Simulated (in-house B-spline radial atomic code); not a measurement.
# Mt⁷¹⁺: excited configurations

How much energy does it take to promote electrons of Mt⁷¹⁺ to other shells? Each configuration is solved by itself and compared with the reference.

Program: in-house B-spline radial atomic code version 1. Level of theory: Dirac-Hartree-Fock, average of configuration, Fermi nucleus, basis-set limit. These are calculated values, not measurements, unless marked.

## (1) What is computed

```
element       : meitnerium (Z = 109)
charge        : +71
electrons     : 38
configuration : [Kr] 4d2
Hamiltonian   : Dirac-Coulomb
nucleus       : Fermi, rms radius 6.020 fm
```

The outer shells:

[Kr] 4d2
```
[Kr] core
4d [↑ ][↑ ][  ][  ][  ]
```

The boxes draw the filling by Hund's rule, which heavy ions in jj coupling don't follow; these runs average over all states of the configuration.

The run's settings:

```ini
Z = 109
electrons = 38.0
configuration = [Kr] 4d2
hamiltonian = dirac
method = hf
spin_polarised = False
nucleus = fermi
rms_radius = 6.019619753085271
mass_number = 277
atomic_mass = 277.153525
speed_of_light = 137.035999084
```

From the earlier run of the reference: total energy -39361.493245 hartree. Levels, eight at most:

| orbital | occupation | energy (eV) | <r> (bohr) |
| --- | --- | --- | --- |
| 3p3/2 | 4 | -11331.5 | 0.1239 |
| 3d3/2 | 4 | -10626.2 | 0.1059 |
| 3d5/2 | 6 | -10212.4 | 0.1118 |
| 4s1/2 | 2 | -6691.43 | 0.2238 |
| 4p1/2 | 2 | -6460.69 | 0.2182 |
| 4p3/2 | 4 | -5667.02 | 0.2493 |
| 4d3/2 | 0.8 | -5362.45 | 0.2360 |
| 4d5/2 | 1.2 | -5218.58 | 0.2439 |

## (2) [Kr] 4d1 7s1

The settings differ from step 1 so:

```diff
@@ -2,3 +2,3 @@
 electrons = 38.0
-configuration = [Kr] 4d2
+configuration = [Kr] 4d1 7s1
 hamiltonian = dirac
```

Results of the run (chosen fields of its result record, rounded):

```text
{
  "status": "converged",
  "scf [iteration, energy, orbital gradient]": [
    [1, -39040.8476062, 17.7],
    [2, -39230.8414888, 1.86],
    [3, -39232.9684017, 0.818],
    [4, -39233.3871009, 0.36],
    [5, -39233.4876571, 0.0422],
    [6, -39233.4890498, 0.000218],
    [7, -39233.4890499, 2.9e-06],
    [8, -39233.4890499, 6.13e-08]
  ],
  "energy [hartree]": {"total": -39233.4890499, "kinetic": 55995.8449583, "nuclear": -100929.025752, "coulomb": 6144.9818071, "exact_exchange": -445.290063476},
  "breit [hartree]": {"gaunt": 75.50787, "retardation": -7.442752, "frequency_dependence": -2.264025},
  "qed [hartree]": {"self_energy": 74.95726, "uehling": -25.35362, "wichmann_kroll": 1.576383},
  "recoil [hartree]": 0.04183469,
  "total_with_corrections [hartree]": -39116.4660994,
  "orbitals [hartree, bohr; first row names the columns]": [
    ["name", "occ", "eps", "<r>"],
    ["1s1/2", 2.0, -6745.2795, 0.010342],
    ["2s1/2", 2.0, -1498.7842, 0.042392],
    ["2p1/2", 2.0, -1460.5502, 0.033215],
    ["2p3/2", 4.0, -1118.0258, 0.045975],
    ["3s1/2", 2.0, -522.31085, 0.11057],
    ["3p1/2", 2.0, -504.91958, 0.10249],
    ["3p3/2", 4.0, -419.27136, 0.12381],
    ["3d3/2", 4.0, -393.4545, 0.10578],
    ["3d5/2", 6.0, -378.20708, 0.11168],
    ["4s1/2", 2.0, -248.05034, 0.22322],
    ["4p1/2", 2.0, -239.55088, 0.21762],
    ["4p3/2", 4.0, -210.19891, 0.24853],
    ["4d3/2", 0.4, -199.20526, 0.23507],
    ["4d5/2", 0.6, -193.8751, 0.24291],
    ["7s1/2", 1.0, -65.854099, 0.82049]
  ],
  "sum_r [bohr^k]": {"-1": 926.6264, "1": 5.306422, "2": 1.600358},
  "energy_minus_base [hartree]": 128.004195,
  "energy_minus_base_with_corrections [hartree]": 127.918425
}
```

Run time: 0.52 s. Hardware: 1 thread, shared host.

energy_minus_base is the energy less that of the reference run.

## (3) Configuration [Ar] 3d10 4s2 4p5 4d2 6g1

The settings differ from step 2 so:

```diff
@@ -2,3 +2,3 @@
 electrons = 38.0
-configuration = [Kr] 4d1 7s1
+configuration = [Ar] 3d10 4s2 4p5 4d2 6g1
 hamiltonian = dirac
```

Results of the run:

```text
{
  "status": "converged",
  "scf [iteration, energy, orbital gradient]": [
    [1, -39024.5717548, 19.9],
    [2, -39214.4469679, 1.87],
    [3, -39216.6493359, 0.823],
    [4, -39217.0802266, 0.362],
    [5, -39217.1827859, 0.0431],
    [6, -39217.1842823, 0.000299],
    [7, -39217.1842824, 2.78e-06],
    [8, -39217.1842824, 5.9e-08]
  ],
  "energy [hartree]": {"total": -39217.1842824, "kinetic": 55921.7347025, "nuclear": -100854.227658, "coulomb": 6156.58504892, "exact_exchange": -441.276376209},
  "breit [hartree]": {"gaunt": 75.23342, "retardation": -7.410077, "frequency_dependence": -2.24543},
  "qed [hartree]": {"self_energy": 74.82928, "uehling": -25.31849, "wichmann_kroll": 1.574069},
  "recoil [hartree]": 0.04188986,
  "total_with_corrections [hartree]": -39100.4796276,
  "orbitals [hartree, bohr; first row names the columns]": [
    ["name", "occ", "eps", "<r>"],
    ["1s1/2", 2.0, -6745.5382, 0.010342],
    ["2s1/2", 2.0, -1498.4536, 0.042388],
    ["2p1/2", 2.0, -1460.3106, 0.033212],
    ["2p3/2", 4.0, -1117.6623, 0.045973],
    ["3s1/2", 2.0, -521.7829, 0.11057],
    ["3p1/2", 2.0, -504.38725, 0.10256],
    ["3p3/2", 4.0, -418.73369, 0.12394],
    ["3d3/2", 4.0, -392.97868, 0.10577],
    ["3d5/2", 6.0, -377.72873, 0.11167],
    ["4s1/2", 2.0, -247.33643, 0.22327],
    ["4p1/2", 1.6667, -239.12471, 0.21758],
    ["4p3/2", 3.3333, -209.81526, 0.24843],
    ["4d3/2", 0.8, -198.60679, 0.23517],
    ["4d5/2", 1.2, -193.28331, 0.24299],
    ["6g7/2", 0.44444, -73.751474, 0.5899],
    ["6g9/2", 0.55556, -73.54347, 0.59234]
  ],
  "sum_r [bohr^k]": {"-1": 925.9393, "1": 5.079181, "2": 1.245276},
  "energy_minus_base [hartree]": 144.308962,
  "energy_minus_base_with_corrections [hartree]": 143.904896
}
```

Run time: 0.75 s. Hardware: 1 thread, shared host.

Radial density 4πr²n(r) and radial functions P(r) = rR(r):

| r (bohr) | 4πr²n | 4p3/2 | 4d5/2 | 6g9/2 |
| --- | --- | --- | --- | --- |
| 0.00110 | 68.11 | 0.0162 | 0.0001 | 0.0000 |
| 0.00163 | 98.88 | 0.0323 | 0.0004 | 0.0000 |
| 0.00242 | 135.4 | 0.0639 | 0.0011 | 0.0000 |
| 0.00361 | 170.7 | 0.1243 | 0.0033 | 0.0000 |
| 0.00537 | 191.0 | 0.2328 | 0.0098 | 0.0000 |
| 0.00798 | 185.5 | 0.4133 | 0.0282 | 0.0000 |
| 0.0119 | 164.8 | 0.6797 | 0.0779 | 0.0000 |
| 0.0177 | 169.3 | 0.9751 | 0.2000 | 0.0002 |
| 0.0263 | 207.9 | 1.1005 | 0.4633 | 0.0010 |
| 0.0391 | 204.7 | 0.6914 | 0.9209 | 0.0055 |
| 0.0581 | 166.9 | -0.4390 | 1.4268 | 0.0273 |
| 0.0865 | 198.6 | -1.4838 | 1.3757 | 0.1165 |
| 0.129 | 141.1 | -0.6681 | 0.0110 | 0.3970 |
| 0.191 | 69.81 | 1.6833 | -1.9065 | 0.9274 |
| 0.285 | 40.74 | 2.2086 | -2.0988 | 1.1069 |
| 0.423 | 3.537 | 0.7301 | -0.7254 | -0.2756 |
| 0.630 | 2.529 | 0.0513 | -0.0595 | -1.5838 |
| 0.937 | 0.3876 | 0.0004 | -0.0007 | -0.6261 |
| 1.39 | 0.001063 | 0.0000 | 0.0000 | -0.0330 |
| 2.07 | 1.181e-08 | 0.0000 | 0.0000 | -0.0001 |

On the record's full grid the radial density has clear maxima near r = 0.0065, 0.032, 0.086, 0.63 bohr.

X-ray form factor of the spherical density:

| sinθ/λ (1/Å) | f (electrons) |
| --- | --- |
| 0 | 38.000 |
| 0.1 | 37.909 |
| 0.2 | 37.640 |
| 0.3 | 37.208 |
| 0.4 | 36.636 |
| 0.6 | 35.172 |
| 0.8 | 33.443 |
| 1 | 31.584 |
| 1.4 | 27.707 |
| 1.8 | 23.870 |
| 2.5 | 18.341 |
| 4 | 11.626 |
| 6 | 6.854 |

## (4) [Ar] 3d9 4s2 4p6 4d2 7f1

The settings differ from step 3 so:

```diff
@@ -2,3 +2,3 @@
 electrons = 38.0
-configuration = [Ar] 3d10 4s2 4p5 4d2 6g1
+configuration = [Ar] 3d9 4s2 4p6 4d2 7f1
 hamiltonian = dirac
```

Results of the run:

```text
{
  "status": "converged",
  "scf [iteration, energy, orbital gradient]": [
    [1, -38846.045104, 17.7],
    [2, -39033.7494773, 1.64],
    [3, -39035.6318037, 0.727],
    [4, -39036.0063219, 0.322],
    [5, -39036.0977182, 0.0359],
    [6, -39036.0988653, 0.000194],
    [7, -39036.0988654, 3.07e-06],
    [8, -39036.0988654, 6.14e-08]
  ],
  "energy [hartree]": {"total": -39036.0988654, "kinetic": 55785.9603786, "nuclear": -100418.619837, "coulomb": 6030.72118418, "exact_exchange": -434.160591285},
  "breit [hartree]": {"gaunt": 75.01508, "retardation": -7.391908, "frequency_dependence": -2.263537},
  "qed [hartree]": {"self_energy": 74.92572, "uehling": -25.34331, "wichmann_kroll": 1.575858},
  "recoil [hartree]": 0.04179736,
  "total_with_corrections [hartree]": -38919.5391735,
  "orbitals [hartree, bohr; first row names the columns]": [
    ["name", "occ", "eps", "<r>"],
    ["1s1/2", 2.0, -6749.9, 0.010342],
    ["2s1/2", 2.0, -1503.1879, 0.042381],
    ["2p1/2", 2.0, -1465.0381, 0.033205],
    ["2p3/2", 4.0, -1122.3492, 0.045949],
    ["3s1/2", 2.0, -525.08967, 0.11034],
    ["3p1/2", 2.0, -507.81573, 0.10225],
    ["3p3/2", 4.0, -421.71491, 0.12347],
    ["3d3/2", 3.6, -396.60296, 0.10538],
    ["3d5/2", 5.4, -381.23672, 0.11123],
    ["4s1/2", 2.0, -249.22303, 0.22252],
    ["4p1/2", 2.0, -240.83959, 0.21682],
    ["4p3/2", 4.0, -211.23411, 0.2476],
    ["4d3/2", 0.8, -200.23878, 0.23403],
    ["4d5/2", 1.2, -194.84649, 0.24188],
    ["7f5/2", 0.42857, -55.872577, 0.88216],
    ["7f7/2", 0.57143, -55.573657, 0.88761]
  ],
  "sum_r [bohr^k]": {"-1": 921.9435, "1": 5.486607, "2": 1.781183},
  "energy_minus_base [hartree]": 325.394379,
  "energy_minus_base_with_corrections [hartree]": 324.845351
}
```

It took 0.68 s on 1 thread, shared host.

## (5) Run with [Ar] 3d10 4s2 4p5 4d2 7d1

The settings differ from step 4 so:

```diff
@@ -2,3 +2,3 @@
 electrons = 38.0
-configuration = [Ar] 3d9 4s2 4p6 4d2 7f1
+configuration = [Ar] 3d10 4s2 4p5 4d2 7d1
 hamiltonian = dirac
```

Results of the run:

```text
{
  "status": "converged",
  "scf [iteration, energy, orbital gradient]": [
    [1, -39009.3447128, 19.8],
    [2, -39198.9828308, 1.85],
    [3, -39201.0210017, 0.819],
    [4, -39201.4231161, 0.363],
    [5, -39201.5198566, 0.0414],
    [6, -39201.5211906, 0.000268],
    [7, -39201.5211907, 2.77e-06],
    [8, -39201.5211907, 6.09e-08]
  ],
  "energy [hartree]": {"total": -39201.5211907, "kinetic": 55907.3902424, "nuclear": -100803.977567, "coulomb": 6136.35745766, "exact_exchange": -441.291323599},
  "breit [hartree]": {"gaunt": 75.26584, "retardation": -7.416309, "frequency_dependence": -2.245757},
  "qed [hartree]": {"self_energy": 74.83036, "uehling": -25.31829, "wichmann_kroll": 1.574057},
  "recoil [hartree]": 0.04180969,
  "total_with_corrections [hartree]": -39084.7894746,
  "orbitals [hartree, bohr; first row names the columns]": [
    ["name", "occ", "eps", "<r>"],
    ["1s1/2", 2.0, -6745.9976, 0.010342],
    ["2s1/2", 2.0, -1498.9416, 0.042389],
    ["2p1/2", 2.0, -1460.789, 0.033213],
    ["2p3/2", 4.0, -1118.1564, 0.045975],
    ["3s1/2", 2.0, -522.35522, 0.11058],
    ["3p1/2", 2.0, -504.9512, 0.10257],
    ["3p3/2", 4.0, -419.31493, 0.12395],
    ["3d3/2", 4.0, -393.54463, 0.10578],
    ["3d5/2", 6.0, -378.30022, 0.11168],
    ["4s1/2", 2.0, -247.91484, 0.22323],
    ["4p1/2", 1.6667, -239.70373, 0.21754],
    ["4p3/2", 3.3333, -210.37677, 0.24836],
    ["4d3/2", 0.8, -199.17453, 0.23507],
    ["4d5/2", 1.2, -193.84724, 0.24288],
    ["7d3/2", 0.4, -58.472512, 0.88264],
    ["7d5/2", 0.6, -57.639216, 0.89606]
  ],
  "sum_r [bohr^k]": {"-1": 925.4783, "1": 5.378215, "2": 1.74193},
  "energy_minus_base [hartree]": 159.972054,
  "energy_minus_base_with_corrections [hartree]": 159.595049
}
```

Wall time 0.58 s (1 thread, shared host).

## (6) Run with [Kr] 4d1 5f1

The settings differ from step 5 so:

```diff
@@ -2,3 +2,3 @@
 electrons = 38.0
-configuration = [Ar] 3d10 4s2 4p5 4d2 7d1
+configuration = [Kr] 4d1 5f1
 hamiltonian = dirac
```

Results of the run:

```text
{
  "status": "converged",
  "scf [iteration, energy, orbital gradient]": [
    [1, -39085.9650002, 17.5],
    [2, -39276.0097012, 1.87],
    [3, -39278.1584396, 0.82],
    [4, -39278.5809553, 0.361],
    [5, -39278.6822634, 0.0425],
    [6, -39278.6836795, 0.000219],
    [7, -39278.6836795, 3.15e-06],
    [8, -39278.6836795, 6.16e-08]
  ],
  "energy [hartree]": {"total": -39278.6836795, "kinetic": 56024.4298102, "nuclear": -101052.802407, "coulomb": 6195.40032757, "exact_exchange": -445.711409782},
  "breit [hartree]": {"gaunt": 75.48979, "retardation": -7.444537, "frequency_dependence": -2.264158},
  "qed [hartree]": {"self_energy": 74.89695, "uehling": -25.33206, "wichmann_kroll": 1.575163},
  "recoil [hartree]": 0.04184722,
  "total_with_corrections [hartree]": -39161.7206791,
  "orbitals [hartree, bohr; first row names the columns]": [
    ["name", "occ", "eps", "<r>"],
    ["1s1/2", 2.0, -6743.9634, 0.010342],
    ["2s1/2", 2.0, -1497.3478, 0.042392],
    ["2p1/2", 2.0, -1459.1495, 0.033214],
    ["2p3/2", 4.0, -1116.5931, 0.045973],
    ["3s1/2", 2.0, -520.87812, 0.11059],
    ["3p1/2", 2.0, -503.49331, 0.1025],
    ["3p3/2", 4.0, -417.87901, 0.12384],
    ["3d3/2", 4.0, -392.03874, 0.10581],
    ["3d5/2", 6.0, -376.79741, 0.11171],
    ["4s1/2", 2.0, -246.84075, 0.22341],
    ["4p1/2", 2.0, -238.34427, 0.21781],
    ["4p3/2", 4.0, -209.05704, 0.24881],
    ["4d3/2", 0.4, -198.03927, 0.23538],
    ["4d5/2", 0.6, -192.72457, 0.24325],
    ["5f5/2", 0.42857, -111.51915, 0.39939],
    ["5f7/2", 0.57143, -110.70524, 0.40329]
  ],
  "sum_r [bohr^k]": {"-1": 927.7613, "1": 4.890248, "2": 1.034001},
  "energy_minus_base [hartree]": 82.8095653,
  "energy_minus_base_with_corrections [hartree]": 82.6638449
}
```

Wall time 0.6 s (1 thread, shared host).

## (7) The excitation energies

| net move | configuration | energy above the reference (eV) | with Breit, QED, recoil (eV) | largest <r> (bohr) |
| --- | --- | --- | --- | --- |
| 4d → 5f | [Kr] 4d1 5f1 | 2253.36 | 2249.40 | 0.403 |
| 4d → 7s | [Kr] 4d1 7s1 | 3483.17 | 3480.84 | 0.820 |
| 4p → 6g | [Ar] 3d10 4s2 4p5 4d2 6g1 | 3926.85 | 3915.85 | 0.592 |
| 4p → 7d | [Ar] 3d10 4s2 4p5 4d2 7d1 | 4353.06 | 4342.80 | 0.896 |
| 3d → 7f | [Ar] 3d9 4s2 4p6 4d2 7f1 | 8854.43 | 8839.49 | 0.888 |

Quantum defects of the promoted electron, δ = n − ζ/√(−2ε) with ζ = 72 and ε its orbital energy in hartree:

| promotion | δ |
| --- | --- |
| 4d → 5f | 0.169 |
| 4d → 7s | 0.726 |
| 4p → 6g | 0.067 |
| 4p → 7d | 0.313 |
| 3d → 7f | 0.178 |

What this shows: The energies run from 2253.36 eV (4d → 5f) to 8854.43 eV (3d → 7f). Koopmans' estimate of the ionisation threshold is 5218.58 eV; 1 configuration exceeds it by over 2 % and could autoionise. Of those tabulated, the defect is largest for 7s (0.73) and least for 6g (0.07); at this charge much of the defect is relativistic. Two partly filled shells share a symmetry and can mix in the average, which may lower the energy, for: 4p → 7d; 3d → 7f. These are averages over configurations, without correlation, not spectroscopic levels.
